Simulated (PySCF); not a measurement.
# At⁶²⁺, Rn⁶³⁺: ionisation energies with spin-orbit coupling

Each state of these ions is computed at each level; their differences give the ionisation energy. How far do the methods differ?

Method: two-component X2C-1e, generalised determinants. Code: PySCF 2.14.0.

## (1) Starting point

```
Elements                                  : astatine (Z = 85), radon (Z = 86)
Basis                                     : one for each species, given in its step
Hamiltonian                               : two-component X2C-1e, Gaussian nucleus, no Breit or QED terms; spin-orbit coupling, run by run: off; screened by Boettger's factors
Core shells frozen in the correlated runs : [Ne] (for At⁶²⁺)
State 1                                   : At⁶²⁺: [Ar] 3d5; 3d3/2 filled at m_j = -3/2, -1/2, +1/2, +3/2; 3d5/2 filled at m_j = +5/2
State 2                                   : Rn⁶³⁺: [Ar] 3d5; 3d3/2 filled at m_j = -3/2, -1/2, +1/2, +3/2; 3d5/2 filled at m_j = +5/2
Needed too, but not shown                 : At⁶³⁺ [Ar] 3d4 (5D), Rn⁶⁴⁺ [Ar] 3d4 (5D)
Methods                                   : GHF, GMP2
```

The outer shells:

At62+ [Ar] 3d5
```
[Ar] core
3d [↑ ][↑ ][↑ ][↑ ][↑ ]
```

Rn63+ [Ar] 3d5
```
[Ar] core
3d [↑ ][↑ ][↑ ][↑ ][↑ ]
```

All steps ran in one process of a driver on top of PySCF, which takes the settings above as its task.

It was started by

```console
$ OMP_NUM_THREADS=1 python sorun2.py TASK.json OUT
```

The integrals over 115 functions and the set-up took 1.1 s of CPU time.

## (2) At⁶²⁺

Basis: an even-tempered Gaussian basis (15 s from 20 bohr⁻², ratio 2.8; 13 p from 26 bohr⁻², ratio 2.8; 8 d from 26 bohr⁻², ratio 2.8; 3 f from 86 bohr⁻², ratio 3).

#### GHF (spin-free)

What it wrote:

```text
cycle= 1 E= -19021.2952157295  delta_E= -1.9e+04  |FDS-SDF|= 0.319
cycle= 2 E= -19021.3321209231  delta_E= -0.0369  |FDS-SDF|= 0.014
cycle= 3 E= -19021.3322216896  delta_E= -0.000101  |FDS-SDF|= 0.00137
cycle= 4 E= -19021.3322220657  delta_E= -3.76e-07  |FDS-SDF|= 3.79e-05
cycle= 5 E= -19021.3322220662  delta_E= -5.38e-10  |FDS-SDF|= 6.29e-07
```

Time after the integrals: 6.6 s (1 thread of Neoverse-N1, shared host).

Occupied spinors (without spin-orbit coupling the j labels only name the start):

```
spinor shell  electrons  mean energy (eV)  weight of the nominal j  rms radius (bohr)
       1s1/2          2         -100708.2                    1.000             0.0172
       2s1/2          2          -21917.3                    1.000             0.0690
       2p3/2          4          -19321.9                    0.833             0.0641
       2p1/2          2          -19321.9                    0.667             0.0641
       3s1/2          2           -8233.3                    1.000              0.171
       3p3/2          4           -7468.8                    0.833              0.174
       3p1/2          2           -7468.8                    0.667              0.174
       3d3/2          4           -6851.0                    0.500              0.154
       3d5/2          1           -6851.0                    1.000              0.154
```

M_J = 5/2, ⟨J²⟩ = 8.750, ⟨L²⟩ = 0.000, ⟨S²⟩ = 8.750.

#### GMP2 (spin-free)

No log was kept for this step.

It took 4.2 s on 1 thread of Neoverse-N1, shared host, the integrals not counted.

With 13 electrons correlated and 72 very high virtual spinors dropped, the MP2 correlation energy is -0.45187 hartree. Largest pairs: 3d3/2-3p3/2 -0.1034, 3p1/2-3p3/2 -0.0622, 3d3/2-3p1/2 -0.0537, 3p3/2-3p3/2 -0.0473, 3d3/2-3d3/2 -0.0405.

#### GHF (screened spin-orbit)

What it wrote:

```text
cycle= 1 E= -19076.3009843103  delta_E= -1.91e+04  |FDS-SDF|= 0.64
cycle= 2 E= -19076.3602190072  delta_E= -0.0592  |FDS-SDF|= 0.0502
cycle= 3 E= -19076.3680647799  delta_E= -0.00785  |FDS-SDF|= 0.0288
cycle= 4 E= -19076.3723588979  delta_E= -0.00429  |FDS-SDF|= 0.00552
cycle= 5 E= -19076.3725009572  delta_E= -0.000142  |FDS-SDF|= 0.00225
cycle= 6 E= -19076.3725248241  delta_E= -2.39e-05  |FDS-SDF|= 0.000342
cycle= 7 E= -19076.3725253266  delta_E= -5.03e-07  |FDS-SDF|= 3.1e-05
cycle= 8 E= -19076.3725253297  delta_E= -3.12e-09  |FDS-SDF|= 1.4e-05
```

It took 20 s on 1 thread of Neoverse-N1, shared host, the integrals not counted.

The outer occupied spinors:

```csv
spinor shell,electrons,mean energy (eV),weight of the nominal j,rms radius (bohr)
2s1/2,2,-21895.8,1.000,0.0691
2p1/2,2,-21239.5,1.000,0.0582
2p3/2,4,-18587.0,1.000,0.0666
3s1/2,2,-8226.5,1.000,0.171
3p1/2,2,-7966.1,1.000,0.162
3p3/2,4,-7272.8,1.000,0.178
3d3/2,4,-6912.5,0.998,0.152
3d5/2,1,-6766.0,1.000,0.156
```

M_J = 5/2, ⟨J²⟩ = 8.752, ⟨L²⟩ = 6.987, ⟨S²⟩ = 2.661.

#### GMP2 (screened spin-orbit)

The driver printed no log here.

It took 1.8 s on 1 thread of Neoverse-N1, shared host, the integrals not counted.

With 13 electrons correlated and 72 very high virtual spinors dropped, the MP2 correlation energy is -0.53167 hartree. Largest pairs: 3p3/2-3p3/2 -0.1246, 3d3/2-3p3/2 -0.1110, 3d3/2-3d3/2 -0.0737, 3d5/2-3p3/2 -0.0335, 3p1/2-3p3/2 -0.0322.

## (3) Rn⁶³⁺: the ladder of methods

Basis: an even-tempered Gaussian basis (15 s from 21 bohr⁻², ratio 2.8; 13 p from 27 bohr⁻², ratio 2.8; 8 d from 27 bohr⁻², ratio 2.8; 3 f from 89 bohr⁻², ratio 3).

#### GHF (spin-free)

What it wrote:

```text
cycle= 1 E= -19543.0869268712  delta_E= -1.95e+04  |FDS-SDF|= 0.324
cycle= 2 E= -19543.1239453771  delta_E= -0.037  |FDS-SDF|= 0.0141
cycle= 3 E= -19543.1240443618  delta_E= -9.9e-05  |FDS-SDF|= 0.00136
cycle= 4 E= -19543.1240447239  delta_E= -3.62e-07  |FDS-SDF|= 3.74e-05
cycle= 5 E= -19543.1240447244  delta_E= -5.17e-10  |FDS-SDF|= 6.11e-07
```

Time after the integrals: 6.5 s (1 thread of Neoverse-N1, shared host).

Occupied spinors (without spin-orbit coupling the j labels only name the start):

| spinor shell | electrons | mean energy (eV) | weight of the nominal j | rms radius (bohr) |
| --- | --- | --- | --- | --- |
| 1s1/2 | 2 | -103518.5 | 1.000 | 0.0169 |
| 2s1/2 | 2 | -22599.8 | 1.000 | 0.0679 |
| 2p3/2 | 4 | -19875.4 | 0.833 | 0.0632 |
| 2p1/2 | 2 | -19875.4 | 0.667 | 0.0632 |
| 3s1/2 | 2 | -8497.5 | 1.000 | 0.169 |
| 3p3/2 | 4 | -7698.0 | 0.833 | 0.171 |
| 3p1/2 | 2 | -7698.0 | 0.667 | 0.171 |
| 3d3/2 | 4 | -7060.0 | 0.500 | 0.152 |
| 3d5/2 | 1 | -7060.0 | 1.000 | 0.152 |

M_J = 5/2, ⟨J²⟩ = 8.750, ⟨L²⟩ = 0.000, ⟨S²⟩ = 8.750.

#### GMP2 (spin-free)

The driver printed no log here.

Time after the integrals: 3.8 s (1 thread of Neoverse-N1, shared host).

With 13 electrons correlated and 72 very high virtual spinors dropped, the MP2 correlation energy is -0.45253 hartree. Largest pairs: 3d3/2-3p3/2 -0.1034, 3p1/2-3p3/2 -0.0623, 3d3/2-3p1/2 -0.0537, 3p3/2-3p3/2 -0.0474, 3d3/2-3d3/2 -0.0405.

#### GHF (screened spin-orbit)

What it wrote:

```text
cycle= 1 E= -19602.5326427474  delta_E= -1.96e+04  |FDS-SDF|= 0.667
cycle= 2 E= -19602.5927693029  delta_E= -0.0601  |FDS-SDF|= 0.0501
cycle= 3 E= -19602.6002383352  delta_E= -0.00747  |FDS-SDF|= 0.0282
cycle= 4 E= -19602.6040952733  delta_E= -0.00386  |FDS-SDF|= 0.00512
cycle= 5 E= -19602.6042108321  delta_E= -0.000116  |FDS-SDF|= 0.00203
cycle= 6 E= -19602.6042291108  delta_E= -1.83e-05  |FDS-SDF|= 0.000296
cycle= 7 E= -19602.6042294657  delta_E= -3.55e-07  |FDS-SDF|= 2.66e-05
cycle= 8 E= -19602.6042294679  delta_E= -2.22e-09  |FDS-SDF|= 1.17e-05
```

Time after the integrals: 19 s (1 thread of Neoverse-N1, shared host).

The outer occupied spinors:

```
spinor shell  electrons  mean energy (eV)  weight of the nominal j  rms radius (bohr)
       2s1/2          2          -22577.0                    1.000             0.0679
       2p1/2          2          -21907.5                    1.000             0.0572
       2p3/2          4          -19102.6                    1.000             0.0657
       3s1/2          2           -8490.3                    1.000              0.169
       3p1/2          2           -8225.4                    1.000              0.160
       3p3/2          4           -7491.7                    1.000              0.176
       3d3/2          4           -7125.8                    0.998              0.150
       3d5/2          1           -6971.2                    1.000              0.154
```

M_J = 5/2, ⟨J²⟩ = 8.752, ⟨L²⟩ = 7.029, ⟨S²⟩ = 2.657.

#### GMP2 (screened spin-orbit)

The driver printed no log here.

It took 1.8 s on 1 thread of Neoverse-N1, shared host, the integrals not counted.

With 13 electrons correlated and 72 very high virtual spinors dropped, the MP2 correlation energy is -0.53248 hartree. Largest pairs: 3p3/2-3p3/2 -0.1249, 3d3/2-3p3/2 -0.1110, 3d3/2-3d3/2 -0.0737, 3d5/2-3p3/2 -0.0335, 3p1/2-3p3/2 -0.0323.

## (4) Differences of total energies

Ionisation energy: At⁶²⁺ [Ar] 3d5 [3d3/2^4 3d5/2^1, M_J = 5/2] → At⁶³⁺ [Ar] 3d4 [3d3/2^4, M_J = 0].

| method | value (eV) | less the reference (eV) |
| --- | --- | --- |
| GHF (spin-free) | 6848.1 | +89.1 |
| GMP2 (spin-free) | 6848.0 | +89.0 |
| GHF (screened spin-orbit) | 6762.1 | +3.1 |
| GMP2 (screened spin-orbit) | 6761.9 | +2.9 |

Reference: 6759 ± 15 eV (theoretical estimate listed by NIST; NIST Atomic Spectra Database, ionization energies). For this ion Breit and QED terms and the two-electron picture change, all absent here, are large against electron correlation. The spin-free rows relax to the high-spin LS determinant and lack the spin-orbit shift.

Ionisation energy: Rn⁶³⁺ [Ar] 3d5 [3d3/2^4 3d5/2^1, M_J = 5/2] → Rn⁶⁴⁺ [Ar] 3d4 [3d3/2^4, M_J = 0].

```csv
method,value (eV),less the reference (eV)
GHF (spin-free),7057.2,+93.2
GMP2 (spin-free),7057.1,+93.1
GHF (screened spin-orbit),6967.4,+3.4
GMP2 (screened spin-orbit),6967.2,+3.2
```

Reference: 6964 ± 19 eV (theoretical estimate listed by NIST; NIST Atomic Spectra Database, ionization energies). For this ion Breit and QED terms and the two-electron picture change, all absent here, are large against electron correlation. The spin-free rows relax to the high-spin LS determinant and lack the spin-orbit shift.

The differences also use runs on At⁶³⁺ [Ar] 3d4 (5D), Rn⁶⁴⁺ [Ar] 3d4 (5D), which are not shown here.

## (5) Results

```
                quantity                                                                              value
ionisation energy, At⁶²⁺  GHF (spin-free) 6848.1, GMP2 (screened spin-orbit) 6761.9 eV; reference 6759 ± 15
ionisation energy, Rn⁶³⁺  GHF (spin-free) 7057.2, GMP2 (screened spin-orbit) 6967.2 eV; reference 6964 ± 19
```

What this shows: For the first difference the methods span 86.176 eV, from GMP2 (screened spin-orbit) (6761.9) to GHF (spin-free) (6848.1). The reference is uncertain or not like for like (spin-orbit coupling or other relativistic terms), so no ranking of close methods is drawn. Spin-orbit coupling moves the first difference by -86.087 eV at GMP2. All values hold for this basis alone; no basis-set limit was taken.
